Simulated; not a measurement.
# The series with 57 electrons, La to Po²⁷⁺

What does a rising nuclear charge do to the levels of a fixed set of electrons? The series is run ion by ion, each ion in its NIST ground configuration.

Method: scalar-relativistic Kohn-Sham, BLYP, spin-polarised, spherical densities, point nucleus; open shells are filled with parallel spins first. Code: a radial shooting solver on a logarithmic mesh, Libxc functionals.

## 1. The system

```
electrons     : 57
ions          : La, Nd³⁺, Eu⁶⁺, Dy⁹⁺, Tm¹²⁺, Hf¹⁵⁺, Re¹⁸⁺, Pt²¹⁺, Tl²⁴⁺, Po²⁷⁺
configuration : NIST ground configuration of each
```

In the logs a row gives level, spin channel, occupation and eigenvalue; Etot, Ekin, Encl (electron-nucleus), Eh (Hartree) and Exc are energies, all in hartree; err is the last residual, it the number of iterations.

## 2. La, [Xe] 5d1 6s2

Input:

```text
Z 57
configuration [Xe] 5d1 6s2
relativity scalar-relativistic
functional b88,lyp
spin polarised
nucleus point
c 137.035999084
```

Output:

```text
1s      1   1.0000       -1424.31469875
2s      1   1.0000        -226.72912344
2p      1   3.0000        -203.21485608
3s      1   1.0000         -48.47688400
3p      1   3.0000         -40.97010382
3d      1   5.0000         -30.18272272
4s      1   1.0000          -9.77599220
4p      1   3.0000          -7.33495916
4d      1   5.0000          -3.80445515
5s      1   1.0000          -1.42580119
5p      1   3.0000          -0.81890792
5d      1   1.0000          -0.11268470
6s      1   1.0000          -0.13292637
1s      2   1.0000       -1424.31475015
2s      2   1.0000        -226.72814133
2p      2   3.0000        -203.21411391
3s      2   1.0000         -48.47643075
3p      2   3.0000         -40.96959655
3d      2   5.0000         -30.18192850
4s      2   1.0000          -9.77445387
4p      2   3.0000          -7.33356317
4d      2   5.0000          -3.80303516
5s      2   1.0000          -1.41587385
5p      2   3.0000          -0.80579407
5d      2   0.0000          -0.09837844
6s      2   1.0000          -0.12474328
Etot -8494.021260617894
Ekin 8985.472599802342
Encl -20555.705851776573
Eh 3280.0340002721327
Exc -203.82200891579728
err 1.6368324561578358e-09
it 14
```

Highest occupied level: 5d up at -3.066 eV.

Sizes of the orbitals, from the radial functions (bohr):

| level | occupation | energy (eV) | <r> | outermost maximum (interpolated) | 90 % within | nodes |
| --- | --- | --- | --- | --- | --- | --- |
| 5s up | 1 | -38.798 | 1.558 | 1.41 | 2.24 | 4 |
| 5s down | 1 | -38.528 | 1.554 | 1.40 | 2.23 | 4 |
| 5p up | 3 | -22.284 | 1.808 | 1.59 | 2.64 | 3 |
| 5p down | 3 | -21.927 | 1.803 | 1.58 | 2.63 | 3 |
| 6s up | 1 | -3.617 | 4.383 | 3.75 | 6.44 | 5 |
| 6s down | 1 | -3.394 | 4.470 | 3.80 | 6.59 | 5 |
| 5d up | 1 | -3.066 | 2.985 | 2.24 | 4.75 | 2 |
| 5d down | 0 | -2.677 | 3.053 | 2.24 | 4.90 | 2 |

The radial density on a logarithmic grid:

| r (bohr) | 4πr²ρ (e/bohr) |
| --- | --- |
| 0.00121 | 3.561 |
| 0.00190 | 7.532 |
| 0.00303 | 15.40 |
| 0.00481 | 29.17 |
| 0.00766 | 49.07 |
| 0.0122 | 68.68 |
| 0.0192 | 74.45 |
| 0.0306 | 66.21 |
| 0.0486 | 76.51 |
| 0.0773 | 98.08 |
| 0.123 | 75.64 |
| 0.194 | 81.52 |
| 0.308 | 57.65 |
| 0.491 | 30.69 |
| 0.780 | 26.81 |
| 1.24 | 9.159 |
| 1.96 | 4.993 |
| 3.11 | 1.301 |
| 4.95 | 0.5090 |
| 7.88 | 0.06099 |

## 3. Nd³⁺, [Xe] 4f3

Input:

```text
Z 60
configuration [Xe] 4f3
relativity scalar-relativistic
functional b88,lyp
spin polarised
nucleus point
c 137.035999084
```

Output:

```text
1s      1   1.0000       -1596.35920228
2s      1   1.0000        -259.13804204
2p      1   3.0000        -231.77351349
3s      1   1.0000         -57.12683582
3p      1   3.0000         -48.49920387
3d      1   5.0000         -36.52456548
4s      1   1.0000         -12.29052193
4p      1   3.0000          -9.45960875
4d      1   5.0000          -5.43474134
4f      1   3.0000          -1.15706815
5s      1   1.0000          -2.49291533
5p      1   3.0000          -1.77442597
1s      2   1.0000       -1596.35921057
2s      2   1.0000        -259.13763644
2p      2   3.0000        -231.77325871
3s      2   1.0000         -57.09388818
3p      2   3.0000         -48.46644493
3d      2   5.0000         -36.49911545
4s      2   1.0000         -12.20066062
4p      2   3.0000          -9.36975528
4d      2   5.0000          -5.34563956
4f      2   0.0000          -1.07875848
5s      2   1.0000          -2.44318968
5p      2   3.0000          -1.73648379
Etot -9623.382697640473
Ekin 10243.533506633652
Encl -23309.88830714526
Eh 3664.9893602385614
Exc -222.01725736742725
err 7.2377658548306345e-09
it 15
```

4f up is the highest filled level (-31.485 eV).

## 4. Eu⁶⁺, [Kr] 4d10 4f5 5s2 5p4

Input:

```text
Z 63
configuration [Kr] 4d10 4f5 5s2 5p4
relativity scalar-relativistic
functional b88,lyp
spin polarised
nucleus point
c 137.035999084
```

Output:

```text
1s      1   1.0000       -1781.02814999
2s      1   1.0000        -295.15384921
2p      1   3.0000        -263.31808720
3s      1   1.0000         -67.51675794
3p      1   3.0000         -57.61184056
3d      1   5.0000         -44.36069397
4s      1   1.0000         -16.01942331
4p      1   3.0000         -12.74658876
4d      1   5.0000          -8.18429198
4f      1   5.0000          -3.21626410
5s      1   1.0000          -4.45738947
5p      1   3.0000          -3.55424610
1s      2   1.0000       -1781.02167965
2s      2   1.0000        -295.14903499
2p      2   3.0000        -263.31161608
3s      2   1.0000         -67.43793214
3p      2   3.0000         -57.53271567
3d      2   5.0000         -44.29853501
4s      2   1.0000         -15.83255770
4p      2   3.0000         -12.56155671
4d      2   5.0000          -8.00031745
4f      2   0.0000          -3.03288924
5s      2   1.0000          -4.29970947
5p      2   1.0000          -3.41271026
Etot -10836.179297560102
Ekin 11611.499415125487
Encl -26233.121844305242
Eh 4025.542028756499
Exc -240.09889713684686
err 5.653029009600761e-09
it 14
```

4f up is the highest filled level (-87.519 eV).

## 5. Dy⁹⁺, [Kr] 4d10 4f8 5s2 5p1

Input:

```text
Z 66
configuration [Kr] 4d10 4f8 5s2 5p1
relativity scalar-relativistic
functional b88,lyp
spin polarised
nucleus point
c 137.035999084
```

Output:

```text
1s      1   1.0000       -1977.86162446
2s      1   1.0000        -333.94178154
2p      1   3.0000        -296.92152294
3s      1   1.0000         -78.62282154
3p      1   3.0000         -67.26000369
3d      1   5.0000         -52.64217636
4s      1   1.0000         -19.96361253
4p      1   3.0000         -16.20765748
4d      1   5.0000         -11.08785367
4f      1   7.0000          -5.43723434
5s      1   1.0000          -6.63866059
5p      1   1.0000          -5.54910217
1s      2   1.0000       -1977.85806136
2s      2   1.0000        -333.93750798
2p      2   3.0000        -296.91678765
3s      2   1.0000         -78.51725241
3p      2   3.0000         -67.15446738
3d      2   5.0000         -52.56061495
4s      2   1.0000         -19.73255044
4p      2   3.0000         -15.98025625
4d      2   5.0000         -10.86358670
4f      2   1.0000          -5.21632487
5s      2   1.0000          -6.47305806
5p      2   0.0000          -5.40152846
Etot -12135.34830570399
Ekin 13096.111276026568
Encl -29387.031692108685
Eh 4414.67889343843
Exc -259.1067830603045
err 3.842402087729151e-09
it 15
```

The top filled level is 4f down, -141.94 eV.

## 6. Tm¹²⁺, [Kr] 4d10 4f9 5s2

Input:

```text
Z 69
configuration [Kr] 4d10 4f9 5s2
relativity scalar-relativistic
functional b88,lyp
spin polarised
nucleus point
c 137.035999084
```

Output:

```text
1s      1   1.0000       -2188.12134385
2s      1   1.0000        -376.56056979
2p      1   3.0000        -333.50965237
3s      1   1.0000         -91.56941473
3p      1   3.0000         -78.53528594
3d      1   5.0000         -62.43760428
4s      1   1.0000         -25.07151909
4p      1   3.0000         -20.74614481
4d      1   5.0000         -14.99539765
4f      1   7.0000          -8.57694952
5s      1   1.0000          -9.38432411
1s      2   1.0000       -2188.12179030
2s      2   1.0000        -376.55786822
2p      2   3.0000        -333.50784934
3s      2   1.0000         -91.46454732
3p      2   3.0000         -78.43059965
3d      2   5.0000         -62.35758778
4s      2   1.0000         -24.86179541
4p      2   3.0000         -20.54183207
4d      2   5.0000         -14.79623393
4f      2   2.0000          -8.38137801
5s      2   1.0000          -9.27798038
Etot -13523.66048015916
Ekin 14706.16331818627
Encl -32733.886275489975
Eh 4781.621880629384
Exc -277.55940348483983
err 1.8672419425142835e-09
it 15
```

The top filled level is 4f down, -228.07 eV.

## 7. Hf¹⁵⁺, [Kr] 4d10 4f11

Input:

```text
Z 72
configuration [Kr] 4d10 4f11
relativity scalar-relativistic
functional b88,lyp
spin polarised
nucleus point
c 137.035999084
```

Output:

```text
1s      1   1.0000       -2411.68898951
2s      1   1.0000        -422.35175693
2p      1   3.0000        -372.31227552
3s      1   1.0000        -105.40447768
3p      1   3.0000         -90.45597048
3d      1   5.0000         -72.76858048
4s      1   1.0000         -30.50037213
4p      1   3.0000         -25.54539881
4d      1   5.0000         -19.13522043
4f      1   7.0000         -11.94305950
1s      2   1.0000       -2411.68934380
2s      2   1.0000        -422.34980290
2p      2   3.0000        -372.31092733
3s      2   1.0000        -105.33352691
3p      2   3.0000         -90.38483887
3d      2   5.0000         -72.71430523
4s      2   1.0000         -30.36650175
4p      2   3.0000         -25.41528870
4d      2   5.0000         -19.00772962
4f      2   4.0000         -11.81427117
Etot -15000.773063786868
Ekin 16444.897073449723
Encl -36321.9971126085
Eh 5173.380707788907
Exc -297.05373241699874
err 1.6722266125570687e-09
it 15
```

4f down is the highest filled level (-321.48 eV).

## 8. Re¹⁸⁺, [Kr] 4d10 4f11

Input: that of step 7 with these lines changed.

```diff
@@ -1,2 +1,2 @@
-Z 72
+Z 75
 configuration [Kr] 4d10 4f11
```

Output:

```text
1s      1   1.0000       -2650.06763288
2s      1   1.0000        -472.57633030
2p      1   3.0000        -414.41825997
3s      1   1.0000        -121.49841004
3p      1   3.0000        -104.34899193
3d      1   5.0000         -84.92623011
4s      1   1.0000         -37.37791627
4p      1   3.0000         -31.66934767
4d      1   5.0000         -24.51563589
4f      1   7.0000         -16.50246336
1s      2   1.0000       -2650.06799134
2s      2   1.0000        -472.57376452
2p      2   3.0000        -414.41639559
3s      2   1.0000        -121.41484261
3p      2   3.0000        -104.26477948
3d      2   5.0000         -84.86193509
4s      2   1.0000         -37.23050524
4p      2   3.0000         -31.52708189
4d      2   5.0000         -24.37627449
4f      2   4.0000         -16.35823154
Etot -16571.868094855585
Ekin 18328.316422595104
Encl -40113.54079281865
Eh 5529.098070996477
Exc -315.74179562851793
err 1.4645035472170098e-08
it 15
```

4f down is the highest filled level (-445.13 eV).

## 9. Pt²¹⁺, [Kr] 4d10 4f11

Input: that of step 8 with these lines changed.

```diff
@@ -1,2 +1,2 @@
-Z 75
+Z 78
 configuration [Kr] 4d10 4f11
```

Output:

```text
1s      1   1.0000       -2903.46376374
2s      1   1.0000        -526.83385947
2p      1   3.0000        -459.26708866
3s      1   1.0000        -139.14703248
3p      1   3.0000        -119.46795420
3d      1   5.0000         -98.16705658
4s      1   1.0000         -45.04437464
4p      1   3.0000         -38.47200919
4d      1   5.0000         -30.52191841
4f      1   7.0000         -21.68116508
1s      2   1.0000       -2903.46412697
2s      2   1.0000        -526.83068881
2p      2   3.0000        -459.26468722
3s      2   1.0000        -139.05131629
3p      2   3.0000        -119.37090078
3d      2   5.0000         -98.09285272
4s      2   1.0000         -44.88438325
4p      2   3.0000         -38.31858363
4d      2   5.0000         -30.37145320
4f      2   4.0000         -21.52193931
Etot -18237.31134323372
Ekin 20363.27762753579
Encl -44150.585636227894
Eh 5884.626820959842
Exc -334.63015550145684
err 8.43901402386578e-09
it 15
```

Highest occupied level: 4f down at -585.64 eV.

## 10. Tl²⁴⁺, [Kr] 4d10 4f11

Input: that of step 9 with these lines changed.

```diff
@@ -1,2 +1,2 @@
-Z 78
+Z 81
 configuration [Kr] 4d10 4f11
```

Output:

```text
1s      1   1.0000       -3172.67032280
2s      1   1.0000        -585.35513376
2p      1   3.0000        -506.88859530
3s      1   1.0000        -158.40203140
3p      1   3.0000        -135.81225190
3d      1   5.0000        -112.47723543
4s      1   1.0000         -53.50637665
4p      1   3.0000         -45.94343421
4d      1   5.0000         -37.14086337
4f      1   7.0000         -27.46302369
1s      2   1.0000       -3172.67069143
2s      2   1.0000        -585.35137588
2p      2   3.0000        -506.88564011
3s      2   1.0000        -158.29466487
3p      2   3.0000        -135.70259433
3d      2   5.0000        -112.39321873
4s      2   1.0000         -53.33435776
4p      2   3.0000         -45.77948245
4d      2   5.0000         -36.97979529
4f      2   4.0000         -27.28913496
Etot -19999.980353613737
Ekin 22562.5039175024
Encl -48449.74482060157
Eh 6241.030310227889
Exc -353.7697607424574
err 1.005130178228714e-08
it 14
```

Highest occupied level: 4f down at -742.58 eV.

## 11. Po²⁷⁺, [Kr] 4d10 4f11

Input: that of step 10 with these lines changed.

```diff
@@ -1,2 +1,2 @@
-Z 81
+Z 84
 configuration [Kr] 4d10 4f11
```

Output:

```text
1s      1   1.0000       -3458.59808335
2s      1   1.0000        -648.41184557
2p      1   3.0000        -557.31994387
3s      1   1.0000        -179.33113858
3p      1   3.0000        -153.38847482
3d      1   5.0000        -127.84897699
4s      1   1.0000         -62.78087248
4p      1   3.0000         -54.08072858
4d      1   5.0000         -44.36516091
4f      1   7.0000         -33.83763061
1s      2   1.0000       -3458.59845787
2s      2   1.0000        -648.40752853
2p      2   3.0000        -557.31642224
3s      2   1.0000        -179.21265069
3p      2   3.0000        -153.26644541
3d      2   5.0000        -127.75523098
4s      2   1.0000         -62.59710294
4p      2   3.0000         -53.90665154
4d      2   5.0000         -44.19382629
4f      2   4.0000         -33.64933015
Etot -21863.152163195635
Ekin 24941.086290093757
Encl -53030.117454602805
Eh 6599.0865660816025
Exc -373.20756476818906
err 6.9154542238059555e-09
it 14
```

The top filled level is 4f down, -915.64 eV.

## 12. Summary of results

| ion | E (hartree) | ε(4s down) (eV) | ε(4p up) (eV) | ε(4p down) (eV) | ε(4d up) (eV) | ε(4d down) (eV) | <r>(4d down) (bohr) |
| --- | --- | --- | --- | --- | --- | --- | --- |
| La | -8494.0213 | -265.98 | -199.59 | -199.56 | -103.52 | -103.49 | 0.7678 |
| Nd³⁺ | -9623.3827 | -332.00 | -257.41 | -254.96 | -147.89 | -145.46 | 0.7037 |
| Eu⁶⁺ | -10836.1793 | -430.83 | -346.85 | -341.82 | -222.71 | -217.70 | 0.6463 |
| Dy⁹⁺ | -12135.3483 | -536.95 | -441.03 | -434.84 | -301.72 | -295.61 | 0.6024 |
| Tm¹²⁺ | -13523.6605 | -676.52 | -564.53 | -558.97 | -408.05 | -402.63 | 0.5575 |
| Hf¹⁵⁺ | -15000.7731 | -826.31 | -695.13 | -691.59 | -520.70 | -517.23 | 0.5209 |
| Re¹⁸⁺ | -16571.8681 | -1013.1 | -861.77 | -857.90 | -667.10 | -663.31 | 0.4837 |
| Pt²¹⁺ | -18237.3113 | -1221.4 | -1046.9 | -1042.7 | -830.54 | -826.45 | 0.4513 |
| Tl²⁴⁺ | -19999.9804 | -1451.3 | -1250.2 | -1245.7 | -1010.7 | -1006.3 | 0.4228 |
| Po²⁷⁺ | -21863.1522 | -1703.4 | -1471.6 | -1466.9 | -1207.2 | -1202.6 | 0.3976 |

What this shows: Between La and Po²⁷⁺, 4d down binds 11.6 times more strongly and its mean radius falls by a factor 1.93. The order of these tabulated levels, which need not hold every outer shell, does not change along the series.

Timing: 10 timed runs behind this took 0.23 to 0.29 s of wall time each (median 0.26 s), on one thread (processor not recorded).
